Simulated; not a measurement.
# BaTiO3: C on a O site

Aim: put C on a O site into a supercell of BaTiO3 (P4mm host), relax it, and see where its spin, its levels and any extra charge sit.

The COD entry's cell or inner coordinates are ideal or old and differ from later refinements, so a difference from it is no clean test against experiment.

Program: an electronic-structure code. Level of theory: DFT PBE, scalar-relativistic, plane waves, PAW. These are calculated values, not measurements.

## (1) The system as given

Symmetry: P4mm, No. 99, tetragonal system. Conventional cell: a = 4.000 Å, b = 4.000 Å, c = 4.018 Å, α = 90.00°, β = 90.00°, γ = 90.00°. Ba (site symmetry 4mm) has 12 O at 2.79 to 2.88 Å in its first shell of neighbours. Ti (site symmetry 4mm) is surrounded by 6 O at 1.89 to 2.13 Å. O (site symmetry 4mm) has 2 Ti at 1.89 to 2.13 Å and 4 Ba at 2.83 Å in its first shell of neighbours. O (site symmetry 2mm) is surrounded by 2 Ti at 2.00 Å and 4 Ba at 2.79 to 2.88 Å.

Coordinates:

```xyz
40
Lattice="7.9996 0.0000 0.0000 0.0000 7.9996 0.0000 0.0000 0.0000 8.0360" Properties=species:S:1:pos:R:3 pbc="T T T"
Ba    0.0000    0.0000    0.0000
Ba    0.0000    0.0000    4.0180
Ba    0.0000    3.9998    0.0000
Ba    0.0000    3.9998    4.0180
Ba    3.9998    0.0000    0.0000
Ba    3.9998    0.0000    4.0180
Ba    3.9998    3.9998    0.0000
Ba    3.9998    3.9998    4.0180
Ti    1.9999    1.9999    1.9688
Ti    1.9999    1.9999    5.9868
Ti    1.9999    5.9997    1.9688
Ti    1.9999    5.9997    5.9868
Ti    5.9997    1.9999    1.9688
Ti    5.9997    1.9999    5.9868
Ti    5.9997    5.9997    1.9688
Ti    5.9997    5.9997    5.9868
O     1.9999    1.9999    0.0763
O     1.9999    1.9999    4.0943
O     1.9999    5.9997    0.0763
O     1.9999    5.9997    4.0943
O     5.9997    1.9999    0.0763
O     5.9997    1.9999    4.0943
O     5.9997    5.9997    0.0763
O     5.9997    5.9997    4.0943
O     1.9999    0.0000    2.0773
O     1.9999    0.0000    6.0953
O     1.9999    3.9998    2.0773
O     1.9999    3.9998    6.0953
O     5.9997    0.0000    2.0773
O     5.9997    0.0000    6.0953
O     5.9997    3.9998    2.0773
O     5.9997    3.9998    6.0953
O     0.0000    1.9999    2.0773
O     0.0000    1.9999    6.0953
O     0.0000    5.9997    2.0773
O     0.0000    5.9997    6.0953
O     3.9998    1.9999    2.0773
O     3.9998    1.9999    6.0953
O     3.9998    5.9997    2.0773
O     3.9998    5.9997    6.0953
```

The runs take a perfect supercell of 40 atoms; the defect goes to fractional position (0.250, 0.250, 0.009).

## (2) The perfect supercell

Input file input.yaml:

```yaml
crystal:
  lattice:
    - [7.9996, 0.0, 0.0]
    - [0.0, 7.9996, 0.0]
    - [0.0, 0.0, 8.036]
  atoms:
    - { symbol: Ba, position: [0.0, 0.0, 0.0] }
    - { symbol: Ba, position: [0.0, 0.0, 0.5] }
    - { symbol: Ba, position: [0.0, 0.5, 0.0] }
    - { symbol: Ba, position: [0.0, 0.5, 0.5] }
    - { symbol: Ba, position: [0.5, 0.0, 0.0] }
    - { symbol: Ba, position: [0.5, 0.0, 0.5] }
    - { symbol: Ba, position: [0.5, 0.5, 0.0] }
    - { symbol: Ba, position: [0.5, 0.5, 0.5] }
    - { symbol: Ti, position: [0.25, 0.25, 0.245] }
    - { symbol: Ti, position: [0.25, 0.25, 0.745] }
    - { symbol: Ti, position: [0.25, 0.75, 0.245] }
    - { symbol: Ti, position: [0.25, 0.75, 0.745] }
    - { symbol: Ti, position: [0.75, 0.25, 0.245] }
    - { symbol: Ti, position: [0.75, 0.25, 0.745] }
    - { symbol: Ti, position: [0.75, 0.75, 0.245] }
    - { symbol: Ti, position: [0.75, 0.75, 0.745] }
    - { symbol: O, position: [0.25, 0.25, 0.0095] }
    - { symbol: O, position: [0.25, 0.25, 0.5095] }
    - { symbol: O, position: [0.25, 0.75, 0.0095] }
    - { symbol: O, position: [0.25, 0.75, 0.5095] }
    - { symbol: O, position: [0.75, 0.25, 0.0095] }
    - { symbol: O, position: [0.75, 0.25, 0.5095] }
    - { symbol: O, position: [0.75, 0.75, 0.0095] }
    - { symbol: O, position: [0.75, 0.75, 0.5095] }
    - { symbol: O, position: [0.25, 0.0, 0.2585] }
    - { symbol: O, position: [0.25, 0.0, 0.7585] }
    - { symbol: O, position: [0.25, 0.5, 0.2585] }
    - { symbol: O, position: [0.25, 0.5, 0.7585] }
    - { symbol: O, position: [0.75, 0.0, 0.2585] }
    - { symbol: O, position: [0.75, 0.0, 0.7585] }
    - { symbol: O, position: [0.75, 0.5, 0.2585] }
    - { symbol: O, position: [0.75, 0.5, 0.7585] }
    - { symbol: O, position: [0.0, 0.25, 0.2585] }
    - { symbol: O, position: [0.0, 0.25, 0.7585] }
    - { symbol: O, position: [0.0, 0.75, 0.2585] }
    - { symbol: O, position: [0.0, 0.75, 0.7585] }
    - { symbol: O, position: [0.5, 0.25, 0.2585] }
    - { symbol: O, position: [0.5, 0.25, 0.7585] }
    - { symbol: O, position: [0.5, 0.75, 0.2585] }
    - { symbol: O, position: [0.5, 0.75, 0.7585] }
basis:
  ecutwfc: 420
  fft_grid_basis: typed
kpoints:
  mp_grid: { grid: [2, 2, 2] }
hamiltonian:
  xc: pbe
  pseudopotentials: { kind: paw }
scf:
  occupations: { method: gaussian, width: 0.05 }
output:
  forces: true
  stress: false
  eigenvalues: true
  bader: false
  write_density: true
  volumetric_format: npy
```

The run is started by

```sh
> dft run input.yaml --threads 4 --pin off --max-ram 10240MiB --backend cpu --events-out ev --progress --plain --runs-dir out
```

Output, cut to the lines that bear on the results:

```text
Warning: RAYON_NUM_THREADS=4 ignored (pool sized by the plan → 4); use --threads N
[...]
Pseudopotentials: kind: paw
Pseudopotential: Ba, paw, valence charge 10, recommended cutoff 420 eV (normal), Ba.paw
Pseudopotential: Ti, paw, valence charge 12, recommended cutoff 420 eV (normal), Ti.paw
Pseudopotential: O, paw, valence charge 6, recommended cutoff 420 eV (normal), O.paw
Functional definition: PBE
[...]
Crystal: 40 atoms, lattice volume = 514.253 Å³
Basis set: ecut = 420 eV, 10011 PW (Γ), exchange–correlation on 108×108×108 points (8 copies of the dense FFT grid, shifted against one another)
Bands: 200, of which v1, the nominal top of the filled ones, is band 160 counted from 1 (159 counted from 0)
[...]
SCF iter   6: F=-81276.543637 eV  HF=-81276.543637 eV  |F-HF|=3.03e-8  |Δ(HF+E_count)|=   6.99e-7  Δρ=6.55e-6  dr2=8.85e-8  ethr=3.13e-11  ⟨swp⟩=8.2  Hψ=5693  notcnv=0
[...]
SCF converged after 6 iterations
Free energy (F): -81276.543637 eV
[...]
E sigma→0 (E₀):  -81276.543637 eV
Fermi energy:    11.217253 eV
[...]
--- Forces (eV/Å), atoms counted from 1 ---
  atom   1  Ba     0.00000000     0.00000000     0.03839971
  atom   2  Ba     0.00000000     0.00000000     0.03839971
  atom   3  Ba     0.00000000     0.00000000     0.03839971
  atom   4  Ba     0.00000000     0.00000000     0.03839971
  atom   5  Ba     0.00000000    -0.00000000     0.03839971
  atom   6  Ba     0.00000000    -0.00000000     0.03839971
  atom   7  Ba     0.00000000    -0.00000000     0.03839971
  atom   8  Ba     0.00000000    -0.00000000     0.03839971
[...]
--- Band table (eV; the first three rows and the last of 6) ---
[...]
```

Run time: 17 s. Hardware: 4 threads of Arm Neoverse N1, shared host; peak memory 2.5 GiB.

(Continued in part 2 of 4.)
